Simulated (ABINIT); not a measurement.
# TeAs (Fm-3m) in ABINIT: further runs

The runs below take TeAs through relaxation of cell and atoms, single point, with PBEsol.

Everything below comes from runs of ABINIT 10.8.3 (patched build). Logs are shortened: lines on timing, memory, paths and dates and some standing lists are left out, and cuts for length are marked. The log counts tension as positive stress, the text compression.

## 1. The structure

Symmetry: Fm-3m, No. 225, cubic system. Conventional cell: a = 5.935 Å, b = 5.935 Å, c = 5.935 Å, α = 90.00°, β = 90.00°, γ = 90.00°. Around Te (site symmetry m-3m) lie 6 As at 2.97 Å. Around As (site symmetry m-3m) lie 6 Te at 2.97 Å.

The cell comes from a database or a generator and needn't be the stable form of this composition.

## 2. Relaxation of cell and atoms, PBEsol

Contents of run.abi:

```
# Pseudopotentials
pp_dirpath "./"
pseudos "Te.upf, As.upf"

# Structure
acell 4.19691492 4.19691492 4.19691492 Angstrom
rprim
     0.0000000000     0.7071067812     0.7071067812
     0.7071067812     0.0000000000     0.7071067812
     0.7071067812     0.7071067812     0.0000000000
ntypat 2
znucl 52 33
natom 2
typat 1 2
chkprim 0
chksymtnons 0
tolsym 1.0e-6
xred
            1/2            1/2            1/2
            0.0            0.0            0.0

# Plane-wave basis
ecut 42.0
ecutsm 0.5

# k points
kptopt 1
ngkpt 6 6 6
nshiftk 1
shiftk 0.0 0.0 0.0

# Exchange and correlation
ixc -116133

# Bands and occupations
nband 20
occopt 3
tsmear 0.05 eV

# SCF cycle
nstep 80
tolvrs 1.0e-12

# Output
iomode 3
prteig 0
prtebands 0
prtwf 0
prtden 0

# Relaxation
ionmov 2
optcell 2
ntime 50
tolmxf 2.0e-5
dilatmx 1.08
```

Potentials or basis: PseudoDojo NC SR PBEsol v0.4.1 standard.

On the command line:

```console
$ mpirun --bind-to none -np 4 abinit run.abi > log 2>&1
```

run.abo:

```text
.Version 10.8.3 of ABINIT
 Symmetries : space group Fm -3 m (#225); Bravais cF (face-center cubic)
================================================================================
 Values of the parameters that define the memory need of the present run
     intxc =       0    ionmov =       2      iscf =       7    lmnmax =       6
     lnmax =       6     mgfft =      50  mpssoang =       3    mqgrid =    3001
     natom =       2  nloc_mem =       1    nspden =       1   nspinor =       1
    nsppol =       1      nsym =      48    n1xccc =    2501    ntypat =       2
    occopt =       3   xclevel =       2
       mpw =        5810          nfft =      125000          nkpt =          16
================================================================================
================================================================================

--------------------------------------------------------------------------------
------------- Echo of variables that govern the present computation ------------
--------------------------------------------------------------------------------
 -outvars: echo values of preprocessed input variables --------
            acell      7.9310197725E+00  7.9310197725E+00  7.9310197725E+00 Bohr
              amu      1.27600000E+02  7.49215900E+01
          chkprim           0
      chksymtnons           0
          dilatmx      1.08000000E+00
             ecut      4.20000000E+01 Hartree
           ecutsm      5.00000000E-01 Hartree
           ionmov           2
              ixc     -116133
         kptrlatt        6    0    0      0    6    0      0    0    6
          kptrlen      4.75861186E+01
            natom           2
            nband          20
            ngfft          50      50      50
             nkpt          16
            nstep          80
             nsym          48
            ntime          50
           ntypat           2
           occopt           3
          optcell           2
           prtden           0
        prtebands           0
           prteig           0
            prtwf           0
            rprim      0.0000000000E+00  7.0710678120E-01  7.0710678120E-01
                       7.0710678120E-01  0.0000000000E+00  7.0710678120E-01
                       7.0710678120E-01  7.0710678120E-01  0.0000000000E+00
          spgroup         225
           tolmxf      2.00000000E-05
           tolsym      1.00000000E-06
           tolvrs      1.00000000E-12
           tsmear      1.83746611E-03 Hartree
            typat      1  2
           xangst      2.9676670001E+00  2.9676670001E+00  2.9676670001E+00
                       0.0000000000E+00  0.0000000000E+00  0.0000000000E+00
            xcart      5.6080778630E+00  5.6080778630E+00  5.6080778630E+00
                       0.0000000000E+00  0.0000000000E+00  0.0000000000E+00
             xred      5.0000000000E-01  5.0000000000E-01  5.0000000000E-01
                       0.0000000000E+00  0.0000000000E+00  0.0000000000E+00
            znucl       52.00000   33.00000

================================================================================

 chkinp: Checking input parameters for consistency.

================================================================================
== DATASET  1 ==================================================================

--- !DatasetInfo
iteration_state: {dtset: 1, }
dimensions: {natom: 2, nkpt: 16, mband: 20, nsppol: 1, nspinor: 1, nspden: 1, mpw: 5810, }
cutoff_energies: {ecut:  42.0, pawecutdg:  -1.0, }
electrons: {nelect:   3.10000000E+01, charge:   0.00000000E+00, occopt:   3.00000000E+00, tsmear:   1.83746611E-03, }
meta: {optdriver: 0, ionmov: 2, optcell: 2, iscf: 7, paral_kgb: 0, }
...

 Real(R)+Recip(G) space primitive vectors, cartesian coordinates (Bohr,Bohr^-1):
 R(1)=  0.0000000  5.6080779  5.6080779  G(1)= -0.0891571  0.0891571  0.0891571
 R(2)=  5.6080779  0.0000000  5.6080779  G(2)=  0.0891571 -0.0891571  0.0891571
 R(3)=  5.6080779  5.6080779  0.0000000  G(3)=  0.0891571  0.0891571 -0.0891571
 Unit cell volume ucvol=  3.5275412E+02 bohr^3
 Angles (23,13,12)=  6.00000000E+01  6.00000000E+01  6.00000000E+01 degrees

 getcut: wavevector=  0.0000  0.0000  0.0000  ngfft=  50  50  50
         ecut(hartree)=     48.989   => boxcut(ratio)=   2.00171

--- Pseudopotential description ------------------------------------------------
- pspini: atom type   1  psp file is ./Te.upf
  52.00000  16.00000  180301                  znucl, zion, pspdat
12 -116133 2 -1 1294                          pspcod,pspxc,lmax,lloc,mmax
     nproj     2     2     2

- pspini: atom type   2  psp file is ./As.upf
  33.00000  15.00000  180301                  znucl, zion, pspdat
12 -116133 2 -1 1342                          pspcod,pspxc,lmax,lloc,mmax
     nproj     2     2     2

   2.03416882E+03                                ecore*ucvol(ha*bohr**3)
--------------------------------------------------------------------------------

================================================================================

=== [ionmov= 2] Broyden-Fletcher-Goldfarb-Shanno method (forces)
================================================================================

--- Iteration: ( 1/50) Internal Cycle: (1/1)
--------------------------------------------------------------------------------

---SELF-CONSISTENT-FIELD CONVERGENCE--------------------------------------------

--- !BeginCycle
iteration_state: {dtset: 1, itime: 1, icycle: 1, }
solver: {iscf: 7, nstep: 80, nline: 4, wfoptalg: 0, }
tolerances: {tolvrs: 1.00E-12, }
...

     iter   Etot(hartree)      deltaE(h)  residm     vres2
 ETOT  1  -208.99839469859    -2.090E+02 1.530E+00 1.511E+02
 ETOT  2  -210.56949632350    -1.571E+00 3.800E-02 3.789E+02
 ETOT  3  -210.59979035206    -3.029E-02 1.564E-02 6.541E+01
 ETOT  4  -210.60540093521    -5.611E-03 4.782E-03 1.504E+01
 ETOT  5  -210.60687672965    -1.476E-03 1.244E-03 1.654E-01
 ETOT  6  -210.60689317484    -1.645E-05 5.660E-04 1.792E-03
 ETOT  7  -210.60689285148     3.234E-07 4.117E-04 4.844E-03
 ETOT  8  -210.60689334266    -4.912E-07 1.676E-04 1.381E-05
 ETOT  9  -210.60689334420    -1.538E-09 1.279E-04 5.295E-08
 ETOT 10  -210.60689334420    -2.842E-14 4.880E-05 7.789E-11
 ETOT 11  -210.60689334419     4.491E-12 3.837E-05 1.081E-12
 ETOT 12  -210.60689334421    -1.478E-11 1.423E-05 1.895E-14
[... 442 lines left out ...]
 Gradient of E wrt nuclear positions in reduced coordinates (gred)
  0.00000000000000E+00  0.00000000000000E+00  0.00000000000000E+00
  0.00000000000000E+00  0.00000000000000E+00  0.00000000000000E+00
 Scale of Primitive Cell (acell) [bohr]
  7.79295697985278E+00  7.79295697985278E+00  7.79295697985278E+00
 Real space primitive translations (rprimd) [bohr]
  0.00000000000000E+00  5.51045272594893E+00  5.51045272594893E+00
  5.51045272594893E+00  0.00000000000000E+00  5.51045272594893E+00
  5.51045272594893E+00  5.51045272594893E+00  0.00000000000000E+00
 Unitary Cell Volume (ucvol) [Bohr^3]=  3.34650777606683E+02
 Angles (23,13,12)= [degrees]
  6.00000000000000E+01  6.00000000000000E+01  6.00000000000000E+01
 Lengths [Bohr]
  7.79295697985278E+00  7.79295697985278E+00  7.79295697985278E+00
 Stress tensor in cartesian coordinates (strten) [Ha/bohr^3]
  6.64756276413936E-09  0.00000000000000E+00  0.00000000000000E+00
  0.00000000000000E+00  6.64756275373102E-09  0.00000000000000E+00
  0.00000000000000E+00  0.00000000000000E+00  6.64756275720046E-09
 Total energy (etotal) [Ha]= -2.10608013387782E+02

 Difference of energy with previous step (new-old):
           Absolute (Ha)=-3.20114E-08
           Relative     =-1.51995E-10

 At Broyd/MD step   5, gradients are converged :
  max grad (force/stress) = 6.6476E-07 < tolmxf= 2.0000E-05 ha/bohr (free atoms)

================================================================================

 ----iterations are completed or convergence reached----

 Mean square residual over all n,k,spin=   41.452E-15; max=  11.738E-12
 reduced coordinates (array xred) for    2 atoms
       0.500000000000      0.500000000000      0.500000000000
       0.000000000000      0.000000000000      0.000000000000
 rms dE/dt=  0.0000E+00; max dE/dt=  0.0000E+00; dE/dt below (all hartree)
    1       0.000000000000      0.000000000000      0.000000000000
    2       0.000000000000      0.000000000000      0.000000000000

 cartesian coordinates (angstrom) at end:
    1      2.91600600235224     2.91600600235224     2.91600600235224
    2      0.00000000000000     0.00000000000000     0.00000000000000

 cartesian forces (hartree/bohr) at end:
    1     -0.00000000000000    -0.00000000000000    -0.00000000000000
    2     -0.00000000000000    -0.00000000000000    -0.00000000000000
 frms,max,avg= 0.0000000E+00 0.0000000E+00   0.000E+00  0.000E+00  0.000E+00 h/b

 cartesian forces (eV/Angstrom) at end:
    1     -0.00000000000000    -0.00000000000000    -0.00000000000000
    2     -0.00000000000000    -0.00000000000000    -0.00000000000000
 frms,max,avg= 0.0000000E+00 0.0000000E+00   0.000E+00  0.000E+00  0.000E+00 e/A
 length scales=  7.792956979853  7.792956979853  7.792956979853 bohr
              =  4.123855236488  4.123855236488  4.123855236488 angstroms
 Fermi (or HOMO) energy (hartree) =   0.22572   Average Vxc (hartree)=  -0.40150
 Eigenvalues (hartree) for nkpt=  16  k points:
 kpt#   1, nband= 20, wtk=  0.00463, kpt=  0.0000  0.0000  0.0000 (reduced coord)
  -1.15294   -1.15294   -1.15294   -1.15285   -1.15285   -1.10173   -1.10173   -1.10173
  -1.10158   -1.10158   -0.31337   -0.02458    0.12615    0.12615    0.12615    0.31561
   0.31561    0.31561    0.40345    0.40345
      occupation numbers for kpt#   1
   2.00000    2.00000    2.00000    2.00000    2.00000    2.00000    2.00000    2.00000
   2.00000    2.00000    2.00000    2.00000    2.00000    2.00000    2.00000    0.00000
   0.00000    0.00000    0.00000    0.00000
 prteigrs : prtvol=0 or 1, do not print more k-points.

--- !EnergyTerms
iteration_state     : {dtset: 1, itime: 5, icycle: 1, }
comment             : Components of total free energy in Hartree
kinetic             :  1.33145753772735E+02
hartree             :  5.34223143157179E+01
xc                  : -4.78976824110857E+01
Ewald energy        : -1.23782499282110E+02
psp_core            :  6.07848227647445E+00
local_psp           : -1.49631131308638E+02
non_local_psp       : -8.19431182262286E+01
internal            : -2.10607880863136E+02
'-kT*entropy'       : -1.32524646593797E-04
total_energy        : -2.10608013387783E+02
total_energy_eV     : -5.73093599879369E+03
band_energy         : -2.25638934987802E+01
...

 Cartesian components of stress tensor (hartree/bohr^3)
  sigma(1 1)=  6.64756276E-09  sigma(3 2)=  0.00000000E+00
  sigma(2 2)=  6.64756275E-09  sigma(3 1)=  0.00000000E+00
  sigma(3 3)=  6.64756276E-09  sigma(2 1)=  0.00000000E+00

-Cartesian components of stress tensor (GPa)         [Pressure= -1.9558E-04 GPa]
- sigma(1 1)=  1.95578049E-04  sigma(3 2)=  0.00000000E+00
- sigma(2 2)=  1.95578049E-04  sigma(3 1)=  0.00000000E+00
- sigma(3 3)=  1.95578049E-04  sigma(2 1)=  0.00000000E+00

== END DATASET(S) ==============================================================
================================================================================

 -outvars: echo values of variables after computation  --------
            acell      7.7929569799E+00  7.7929569799E+00  7.7929569799E+00 Bohr
           etotal     -2.1060801339E+02
            fcart     -0.0000000000E+00 -0.0000000000E+00 -0.0000000000E+00
                      -0.0000000000E+00 -0.0000000000E+00 -0.0000000000E+00
            rprim      0.0000000000E+00  7.0710678119E-01  7.0710678119E-01
                       7.0710678119E-01  0.0000000000E+00  7.0710678119E-01
                       7.0710678119E-01  7.0710678119E-01  0.0000000000E+00
           strten      6.6475627641E-09  6.6475627537E-09  6.6475627572E-09
                       0.0000000000E+00  0.0000000000E+00  0.0000000000E+00
           xangst      2.9160060024E+00  2.9160060024E+00  2.9160060024E+00
                       0.0000000000E+00  0.0000000000E+00  0.0000000000E+00
             xred      5.0000000000E-01  5.0000000000E-01  5.0000000000E-01
                       0.0000000000E+00  0.0000000000E+00  0.0000000000E+00
 Calculation completed.
```

It took 85 s on 4 MPI ranks of Arm Neoverse V1, shared host; peak memory 0.4 GiB.

Results:

```yaml
Free_energy: -5730.9360 eV
Relaxed_volume: 24.80 Å³/atom
Relaxed_cell: a = 4.124 Å, b = 4.124 Å, c = 4.124 Å, α = 60.00°, β = 60.00°, γ = 60.00°
Space_group_after_relaxing_to_0.05_Å: Fm-3m (No. 225)
Energy_gained_by_relaxing: 15.2 meV/atom
Ionic_steps: 5
Pressure_after_relaxing: 0.0 GPa
Band_gap_on_the_k_mesh: none (metal or under the smearing width)
```

Step by step:
| step | energy change (eV) | largest force (eV/Å) | pressure (GPa) | volume (Å³) |
| --- | --- | --- | --- | --- |
| 1 | 0.0000 | 0.0000 | -3.45 | 52.27 |
| 2 | -0.0108 | 0.0000 | -2.83 | 51.72 |
| 3 | -0.0303 | 0.0000 | 0.31 | 49.38 |
| 4 | -0.0305 | 0.0000 | -0.02 | 49.60 |
| 5 | -0.0305 | 0.0000 | 0.00 | 49.59 |

Final structure:
```
Te As
1.0
     0.00000    2.91601    2.91601
     2.91601    0.00000    2.91601
     2.91601    2.91601    0.00000
Te As
1 1
Direct
  0.50000 0.50000 0.50000
  0.00000 0.00000 0.00000
```

## 3. Single point, PBEsol (cell relaxed)

Contents of run.abi:

```
# Pseudopotentials
pp_dirpath "./"
pseudos "Te.upf, As.upf"

# Structure
acell 3*1.0
rprim
     0.0000000000     5.5104527178     5.5104527178
     5.5104527178     0.0000000000     5.5104527178
     5.5104527178     5.5104527178     0.0000000000
ntypat 2
znucl 52 33
natom 2
typat 1 2
xred
     0.5000000000     0.5000000000     0.5000000000
     0.0000000000     0.0000000000     0.0000000000
chkprim 0
chksymtnons 0
tolsym 1.0e-6

# Plane-wave basis
ecut 42.0

# k points
kptopt 1
ngkpt 6 6 6
nshiftk 1
shiftk 0.0 0.0 0.0

# Exchange and correlation
ixc -116133

# Bands and occupations
nband 20
occopt 3
tsmear 0.05 eV

# SCF cycle
nstep 100
tolvrs 1.0e-10

# Output
iomode 3
prtwf 0
prtden 0
prteig 0
prtebands 0
enunit 2
```

Potentials or basis: PseudoDojo NC SR PBEsol v0.4.1 standard.

On the command line:

```console
$ mpirun --bind-to none -np 4 abinit run.abi > log 2>&1
```

Wall time 15 s (4 MPI ranks of Arm Neoverse V1, shared host); peak memory 0.36 GiB.

Results (log left out):

```yaml
Free_energy: -5730.9361 eV
Pressure: 0.0 GPa
Band_gap_on_the_k_mesh: none (metal or under the smearing width)
Valence_electrons_inside_the_program's_atomic_spheres: Te 11.90; As 12.24
```

Levels at points of the mesh, in eV from the Fermi level:
```csv
k point,band 13,band 14,band 15,band 16,band 17,band 18
"(0.00, 0.00, 0.00)",-2.71,-2.71,-2.71,2.45,2.45,2.45
"(0.50, 0.00, 0.00)",-1.81,-1.81,-1.35,-1.35,-1.29,-0.55
"(0.50, 0.50, 0.00)",-6.87,-4.70,-4.70,1.87,4.33,4.33
```

Spin-orbit coupling is left out, which matters for the levels of Te.
